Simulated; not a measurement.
# ScAs: the cost of one run

Program: an electronic-structure code. Level of theory: reference: DFT, HSE06, plane waves, PAW. These are calculated values, not measurements.

4 further runs of the same task are left out: 1 for a known fault of the program, 3 that didn't finish.

## Step 1: The structure to begin with

Symmetry: Fm-3m, No. 225, cubic system. The conventional cell has a = 5.474 Å, b = 5.474 Å, c = 5.474 Å, α = 90.00°, β = 90.00°, γ = 90.00°. Around Sc (site symmetry m-3m) lie 6 As at 2.74 Å. Around As (site symmetry m-3m) lie 6 Sc at 2.74 Å.

As a file:

```xyz
2
Lattice="0.0000 2.7371 2.7371 2.7371 0.0000 2.7371 2.7371 2.7371 0.0000" Properties=species:S:1:pos:R:3 pbc="T T T"
Sc    0.0000    0.0000    0.0000
As    2.7371    2.7371    2.7371
```

## Step 2: Reference

File input.yaml:

```yaml
crystal:
  lattice:
    - [0.0, 2.7371058965, 2.7371058965]
    - [2.7371058965, 0.0, 2.7371058965]
    - [2.7371058965, 2.7371058965, 0.0]
  atoms:
    - { symbol: Sc, position: [0.0, 0.0, 0.0] }
    - { symbol: As, position: [0.5, 0.5, 0.5] }
kpoints:
  mp_grid: { grid: [4, 4, 4] }
hamiltonian:
  xc: hse06
scf:
  occupations: { method: fermi_dirac, width: 0.02 }
  n_extra_bands: 4
output:
  forces: true
  stress: true
  eigenvalues: true
  write_density: true
  write_potential: true
  elf: true
  volumetric_format: npy
```

Command:

```sh
$ dft run input.yaml --threads 4 --pin off --max-ram 3686MiB --backend cpu --events-out ev --progress --plain --runs-dir out
```

**Question.** How long does this run take on 4 threads of Arm Neoverse V2, shared host, and how much memory does it need?

About 4.3 s, with a peak of 0.66 GiB.
